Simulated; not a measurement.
# GdNi2 (Fd-3m): from the first guess to the electronic structure, part 2 of 4

Task: find the zero-pressure cell of GdNi2 (Fd-3m) and describe its electrons.

DFT PBE, scalar-relativistic, plane waves, PAW.

## Step 3: Next volume: 15.528 Å³/atom

Contents of input.yaml:

```yaml
crystal:
  lattice:
    - [0.0, 3.5981150132, 3.5981150132]
    - [3.5981150132, 0.0, 3.5981150132]
    - [3.5981150132, 3.5981150132, 0.0]
  atoms:
    - { symbol: Gd, position: [0.0, 0.0, 0.0], spin: 7.64 }
    - { symbol: Gd, position: [0.25, 0.25, 0.25], spin: 7.64 }
    - { symbol: Ni, position: [0.625, 0.625, 0.625], spin: 0.05 }
    - { symbol: Ni, position: [0.125, 0.625, 0.625], spin: 0.05 }
    - { symbol: Ni, position: [0.625, 0.125, 0.625], spin: 0.05 }
    - { symbol: Ni, position: [0.625, 0.625, 0.125], spin: 0.05 }
basis:
  ecutwfc: 420
  ecutrho_ratio: 4
kpoints:
  mp_grid: { grid: [10, 10, 10] }
hamiltonian:
  xc: pbe
scf:
  occupations: { method: gaussian, width: 0.05 }
output:
  forces: true
  stress: true
  eigenvalues: true
  populations: true
magnetization:
  spin_polarized: true
```

Launch:

```sh
> dft run input.yaml --threads 4 --pin off --max-ram 10240MiB --backend cpu --events-out ev --progress --plain --runs-dir out
```

Output:

```text
Warning: RAYON_NUM_THREADS=4 ignored (pool sized by the plan → 4); use --threads N
Gd: projections on atomic orbitals take those of the free atom [Kr 4d10] 4f7 5s2 5p6 5d1 6s2, of charge +0.00 (hamiltonian.pseudopotentials.projection_atoms); the dataset's partial waves leave at most 2.5e-4 of an orbital's norm unspanned inside its sphere
Engine: dft, x86_64-unknown-linux-gnu
Pseudopotentials: kind: paw
Pseudopotential: Gd, paw, valence charge 18, recommended cutoff 420 eV (normal), Gd.paw
Pseudopotential: Ni, paw, valence charge 18, recommended cutoff 420 eV (normal), Ni.paw
Functional definition: PBE
  parameter kappa = 0.804
  parameter beta = 0.06672455060314922
  exchange = pbe_x(kappa = kappa, mu = beta*pi^2/3)
  correlation = pbe_c(beta = beta)
Crystal: 6 atoms, lattice volume = 93.166 Å³
Basis set: ecut = 420 eV, 1837 PW (Γ), exchange–correlation on 72×72×72 points (8 copies of the dense FFT grid, shifted against one another)
Bands: 75, of which v1, the nominal top of the filled ones, is band 54 counted from 1 (53 counted from 0)
Symmetry: 48 space group operations
Space group: Fd-3m (ITA 227), of the structure as read, at distance tolerance 4.5e-5 Å
Magnetic group: BNS 227.128 (UNI 1630), of the structure as read, at distance tolerance 4.5e-5 Å
k-points: 47 of 1000
Non-local potential: Gd, projectors of the file, l = 0: 3, l = 1: 2, l = 2: 2, l = 3: 3
Non-local potential: Ni, projectors of the file, l = 0: 3, l = 1: 2, l = 2: 3, l = 3: 1
PAW form: soft (Blöchl's): semilocal exchange-correlation on the pseudo side does not see the compensation charge
PAW one-centre angular grid: Gd, 590 points (default); XC on 64 Gauss nodes
PAW one-centre angular grid: Ni, 590 points (default); XC on 64 Gauss nodes
Initial density: superposition of atomic densities (chi_scale 0.1, normalization cell, long waves kept (reshape's long-wave potential 0.00 eV rms))
Starting moments: Σ|m| = 15.48 μB on 6 of 6 sites
Initial wavefunctions: pseudopotential atomic-orbital guess
Functional: x = pbe(κ = 0.804, μ = 0.2195149727645171), c = pbe(β = 0.06672455060314922)
SCF iter   1: F=—  HF=-42029.651958 eV  |F-HF|=—  |Δ(HF+E_count)|=         —  Δρ=1.16e-1 (↑1.16e-1 ↓9.79e-2)  dr2=3.23e1  dr2_m=2.32e-1  M=13.884 μB ∫|m|=14.300 μB  β_m=0.30  ethr=3.10e-3  ⟨swp⟩=5.5  Hψ=22461  notcnv=0  defer=12
Mixer restart at iter 1: flushing history
preconditioner: auto → Kerker (q_TF=auto, 2.796 Å⁻¹)  [metal: Δε(μ)=0.001 eV  Ē_g=8.569 eV  σ=0.050 eV  W_gap=0.01  n_scr=26 (ndim 8)  ℏωp=32.6 eV  f_vac=0.000  D(μ)=8.75/eV (n_scr^D=112)]
spin=Collinear: Kerker preconditioning applied to the charge; magnetization (m = ρ↑ − ρ↓) channel mixes plain (no charge-response kernel on spin).
SCF iter   2: F=—  HF=-42020.593806 eV  |F-HF|=—  |Δ(HF+E_count)|=    9.06e0  Δρ=3.21e-2 (↑2.11e-2 ↓3.21e-2)  dr2=6.98e-1  dr2_m=1.37e-1  M=14.015 μB ∫|m|=14.094 μB  β_m=0.28  ethr=3.10e-3  ⟨swp⟩=3.0  Hψ=15192  notcnv=0  defer=721
SCF iter   3: F=—  HF=-42021.942032 eV  |F-HF|=—  |Δ(HF+E_count)|=    1.35e0  Δρ=2.31e-2 (↑1.21e-2 ↓2.31e-2)  dr2=2.75e-1  dr2_m=1.15e-1  M=14.005 μB ∫|m|=14.108 μB  β_m=0.64  ethr=6.46e-4  ⟨swp⟩=3.0  Hψ=14366  notcnv=0  defer=708
SCF iter   4: F=—  HF=-42025.357095 eV  |F-HF|=—  |Δ(HF+E_count)|=    3.42e0  Δρ=3.42e-2 (↑3.21e-2 ↓3.42e-2)  dr2=3.56e0  dr2_m=3.42e-2  M=14.064 μB ∫|m|=14.161 μB  β_m=0.39  ethr=2.55e-4  ⟨swp⟩=3.0  Hψ=14558  notcnv=0  defer=708  recentre
SCF iter   5: F=—  HF=-42024.900624 eV  |F-HF|=—  |Δ(HF+E_count)|=   4.56e-1  Δρ=1.15e-2 (↑6.60e-3 ↓1.15e-2)  dr2=7.88e-2  dr2_m=4.83e-2  M=14.005 μB ∫|m|=14.251 μB  β_m=0.90  ethr=2.55e-4  ⟨swp⟩=2.4  Hψ=11632  notcnv=0  defer=721
SCF iter   6: F=—  HF=-42025.809011 eV  |F-HF|=—  |Δ(HF+E_count)|=   9.08e-1  Δρ=9.59e-3 (↑7.39e-3 ↓9.59e-3)  dr2=1.61e-1  dr2_m=6.30e-3  M=14.059 μB ∫|m|=14.457 μB  β_m=0.76  ethr=7.30e-5  ⟨swp⟩=3.2  Hψ=15548  notcnv=0  defer=737
SCF iter   7: F=—  HF=-42025.820056 eV  |F-HF|=—  |Δ(HF+E_count)|=   1.10e-2  Δρ=2.55e-3 (↑2.55e-3 ↓1.10e-3)  dr2=7.08e-3  dr2_m=7.65e-4  M=14.059 μB ∫|m|=14.399 μB  β_m=0.73  ethr=7.30e-5  ⟨swp⟩=3.0  Hψ=13575  notcnv=0  defer=737
SCF iter   8: F=—  HF=-42025.820496 eV  |F-HF|=—  |Δ(HF+E_count)|=   4.40e-4  Δρ=1.62e-3 (↑1.62e-3 ↓8.35e-4)  dr2=6.11e-3  dr2_m=1.40e-4  M=14.057 μB ∫|m|=14.377 μB  β_m=0.86  ethr=6.55e-6  ⟨swp⟩=2.3  Hψ=11602  notcnv=0  defer=733
SCF iter   9: F=—  HF=-42025.820834 eV  |F-HF|=—  |Δ(HF+E_count)|=   3.38e-4  Δρ=8.98e-4 (↑8.98e-4 ↓5.98e-4)  dr2=2.15e-3  dr2_m=2.38e-5  M=14.055 μB ∫|m|=14.354 μB  β_m=0.93  ethr=5.66e-6  ⟨swp⟩=1.0  Hψ=7054  notcnv=0  defer=733
SCF iter  10: F=—  HF=-42025.820949 eV  |F-HF|=—  |Δ(HF+E_count)|=   1.15e-4  Δρ=1.50e-4 (↑1.50e-4 ↓1.16e-4)  dr2=6.98e-5  dr2_m=1.95e-6  M=14.054 μB ∫|m|=14.344 μB  β_m=0.97  ethr=1.99e-6  ⟨swp⟩=2.0  Hψ=8645  notcnv=0  defer=733
SCF iter  11: F=—  HF=-42025.820968 eV  |F-HF|=—  |Δ(HF+E_count)|=   1.89e-5  Δρ=2.06e-5 (↑1.14e-5 ↓2.06e-5)  dr2=6.23e-7  dr2_m=6.13e-8  M=14.054 μB ∫|m|=14.346 μB  β_m=0.98  ethr=6.46e-8  ⟨swp⟩=2.0  Hψ=11614  notcnv=0  defer=733
SCF iter  12: F=—  HF=-42025.820969 eV  |F-HF|=—  |Δ(HF+E_count)|=   1.26e-6  Δρ=3.41e-5 (↑3.41e-5 ↓3.09e-5)  dr2=3.34e-6  dr2_m=3.57e-9  M=14.054 μB ∫|m|=14.347 μB  β_m=0.98  ethr=5.76e-10  ⟨swp⟩=2.0  Hψ=11571  notcnv=0  defer=733
SCF iter  13: F=—  HF=-42025.820969 eV  |F-HF|=—  |Δ(HF+E_count)|=   1.09e-8  Δρ=9.93e-6 (↑9.93e-6 ↓9.27e-6)  dr2=3.05e-7  dr2_m=3.68e-10  M=14.054 μB ∫|m|=14.347 μB  β_m=0.99  ethr=5.76e-10  ⟨swp⟩=2.0  Hψ=9497  notcnv=0  defer=733
SCF iter  14: F=—  HF=-42025.820969 eV  |F-HF|=—  |Δ(HF+E_count)|=   1.97e-8  Δρ=4.45e-7 (↑4.45e-7 ↓3.85e-7)  dr2=6.01e-10  dr2_m=4.78e-12  M=14.054 μB ∫|m|=14.347 μB  β_m=0.98  ethr=2.82e-10  ⟨swp⟩=2.0  Hψ=8786  notcnv=0  defer=733
SCF iter  15: F=-42025.820969 eV  HF=-42025.820969 eV  |F-HF|=5.09e-10  |Δ(HF+E_count)|=  1.16e-10  Δρ=4.63e-7 (↑3.41e-7 ↓4.63e-7)  dr2=5.49e-10  dr2_m=4.27e-12  M=14.054 μB ∫|m|=14.347 μB  ethr=1.00e-12  ⟨swp⟩=7.8  Hψ=26401  notcnv=0
SCF 1 converged in 15 iterations: F = -42025.820969 eV  dr2 = 5.49e-10
SCF converged after 15 iterations
Magnetization: 14.0540 μB (61.0270 up, 46.9730 down)
Absolute magnetization: 14.3473 μB (∫|ρ↑−ρ↓|, with the PAW one-centre terms)
Spin contamination: 0.0950 ħ² per cell (⟨S²⟩ above its minimum at these occupations)
Per-site moments (μB) at R_I (Å): [(6.95684537954578, 1.23065223716831), (6.956845379545775, 1.23065223716831), (-0.0340524417117512, 1.049503754195673), (-0.03405244171175078, 1.049503754195673), (-0.03405244171175138, 1.049503754195673), (-0.034052441711751986, 1.049503754195673)]
Free energy (F): -42025.820969 eV
Harris-Foulkes:  -42025.820969 eV  (|F-HF|=5.09e-10)
Internal energy: -42025.818063 eV  (E = F + TS)
E sigma→0 (E₀):  -42025.819516 eV
Entropy (-TS):   -0.002906 eV (-0.484 meV/atom)
Fermi energy:    17.374627 eV
--- Per-component energies (eV) ---
  E_band       = -1047.033685
  E_kinetic    = 1946.077569
  E_local      = -18819.301852  (includes V_loc(G=0)·N_el)
  E_nonlocal   = 3121.935684
  E_hartree    = 7984.909446
  E_xc         = -809.173434
  E_vxc        = -947.856925  (∫ρ·V_xc dr)
  E_paw        = -19421.999952  (= ΣΔE_a)
  E_vpaw       = -2317.706373  (= ΣTr[D̂ρ^β])
  E_aug_tail   = 0.002094  (compensation charges beyond the density's cutoff)
  E_ewald      = -16028.267617
  E_smearing   = -0.002906  (= −TS)
  E_closure    = 0.000000  (closes the sum)
  Σ components = -42025.820969   (vs F -42025.820969, Δ=0.00e0)
--- Forces (eV/Å), atoms counted from 1 ---
  atom   1  Gd    -0.00000000     0.00000000    -0.00000000
  atom   2  Gd    -0.00000000     0.00000000     0.00000000
  atom   3  Ni     0.00000000    -0.00000000    -0.00000000
  atom   4  Ni     0.00000000    -0.00000000     0.00000000
  atom   5  Ni     0.00000000    -0.00000000    -0.00000000
  atom   6  Ni     0.00000000    -0.00000000     0.00000000
  max |Σ_I F_I| component: 3.06e-17 eV/Å
--- Stress (GPa, compression-positive) ---
        0.602902      -0.000000       0.000000
       -0.000000       0.602902       0.000000
       -0.000000      -0.000000       0.602902
  P = ⅓ Tr σ = 0.6029 GPa (6.029 kbar)
--- Band table (eV; the first three rows and the last of 94) ---
  k-point 0 ↑: bands = ["-85.5973", "-85.5807", "-85.5807", "-85.5807", "-46.0840", "-46.0156", "-46.0156", "-46.0156", "-45.9949", "-45.9949", "-45.9454", "-45.9454", "-45.9454", "-45.9323", "-45.9323", "-45.9323", "-27.4161", "-27.1737", "-5.1682", "-5.1682", "-5.1682", "-4.5097", "-4.5097", "-4.5097", "10.0487", "13.0385", "13.0385", "13.0385", "13.0593", "13.1265", "13.1265", "13.1265", "13.2642", "13.2642", "13.2642", "13.2817", "13.2944", "13.2944", "13.2944", "13.8699", "14.0713", "14.0713", "14.0713", "14.9491", "14.9491", "15.0566", "15.0566", "15.0566", "15.9688", "15.9688", "16.3363", "16.3363", "16.3363", "16.3869", "16.3869", "16.3869", "16.4006", "16.4006", "17.2768", "17.2768", "17.2768", "17.3136", "17.3136", "17.3136", "18.0759", "18.9126", "18.9126", "18.9126", "23.1796", "23.1796", "24.4323", "24.6470", "24.6470", "24.6470", "27.1326"]
  k-point 1 ↑: bands = ["-85.5970", "-85.5810", "-85.5807", "-85.5807", "-46.0817", "-46.0150", "-46.0146", "-46.0146", "-45.9943", "-45.9943", "-45.9465", "-45.9465", "-45.9454", "-45.9352", "-45.9327", "-45.9327", "-27.4117", "-27.1782", "-5.1765", "-5.1765", "-5.1687", "-4.5122", "-4.5006", "-4.5006", "10.1683", "13.0407", "13.0407", "13.0428", "13.0630", "13.1250", "13.1329", "13.1329", "13.2519", "13.2519", "13.2577", "13.2761", "13.2949", "13.2960", "13.2960", "13.8901", "14.0505", "14.0505", "14.1021", "14.9676", "14.9676", "14.9866", "15.0336", "15.0336", "15.9217", "15.9217", "16.2767", "16.3116", "16.3116", "16.3853", "16.3886", "16.3886", "16.5251", "16.5251", "17.0471", "17.0471", "17.0926", "17.3136", "17.5880", "17.6204", "17.6204", "18.8848", "18.8848", "19.4600", "23.0982", "23.0982", "24.5638", "24.6911", "24.6911", "25.0306", "25.9443"]
  k-point 2 ↑: bands = ["-85.5961", "-85.5819", "-85.5807", "-85.5807", "-46.0756", "-46.0129", "-46.0121", "-46.0121", "-45.9925", "-45.9925", "-45.9501", "-45.9501", "-45.9454", "-45.9436", "-45.9337", "-45.9337", "-27.3992", "-27.1908", "-5.1972", "-5.1972", "-5.1725", "-4.5156", "-4.4778", "-4.4778", "10.5117", "13.0450", "13.0450", "13.0503", "13.0733", "13.1211", "13.1520", "13.1520", "13.2250", "13.2250", "13.2345", "13.2704", "13.2915", "13.2915", "13.2964", "13.8909", "14.0100", "14.0100", "14.2097", "14.7940", "15.0034", "15.0034", "15.0351", "15.0351", "15.8483", "15.8483", "16.0596", "16.1174", "16.1174", "16.3812", "16.3935", "16.3935", "16.5187", "16.6030", "16.6030", "17.2473", "17.2473", "17.2575", "17.3135", "17.8799", "17.8799", "18.8288", "18.8288", "20.1680", "22.9005", "22.9005", "24.3114", "24.8629", "24.8629", "24.9439", "25.7647"]
  k-point 46 ↓: bands = ["-85.6285", "-85.6285", "-85.6202", "-85.6202", "-46.0676", "-46.0676", "-46.0336", "-46.0336", "-46.0167", "-46.0167", "-46.0144", "-46.0144", "-45.9957", "-45.9957", "-45.9826", "-45.9826", "-24.2341", "-24.2341", "-3.2252", "-3.2252", "-2.6475", "-2.6475", "-2.0367", "-2.0367", "12.8999", "12.8999", "14.4172", "14.4172", "14.7079", "14.7079", "14.9108", "14.9108", "15.1242", "15.1242", "15.2770", "15.2770", "15.5339", "15.5339", "15.6218", "15.6218", "16.0310", "16.0310", "16.2205", "16.2205", "16.6041", "16.6041", "17.4233", "17.4233", "18.1707", "18.1707", "18.2071", "18.2071", "18.2649", "18.2649", "18.3530", "18.3530", "18.4768", "18.4768", "18.4904", "18.4904", "18.5188", "18.5188", "19.3146", "19.3146", "19.9617", "19.9617", "20.9081", "20.9081", "22.3292", "22.3292", "22.7733", "22.7733", "26.0131", "26.0131", "27.2804"]
--- Löwdin populations: 6 sites ---
  site symbol       q [e]    m [muB]
     0     Gd     18.2609     7.1115
     1     Gd     18.2609     7.1115
     2     Ni     17.6751    -0.0408
     3     Ni     17.6751    -0.0408
     4     Ni     17.6751    -0.0408
     5     Ni     17.6751    -0.0408
  spilling = 0.007201 (of n_electrons = 108.000000)
```

Wall time 25 s (4 threads of Intel Xeon Platinum 8259CL at 2.50GHz (Skylake/Cascade Lake), shared host); peak memory 0.89 GiB.

This gives: volume 15.528 Å³/atom, pressure 0.60 GPa, no gap, moments in the atoms' spheres Gd 6.96 μB.

(Continued in part 3 of 4.)
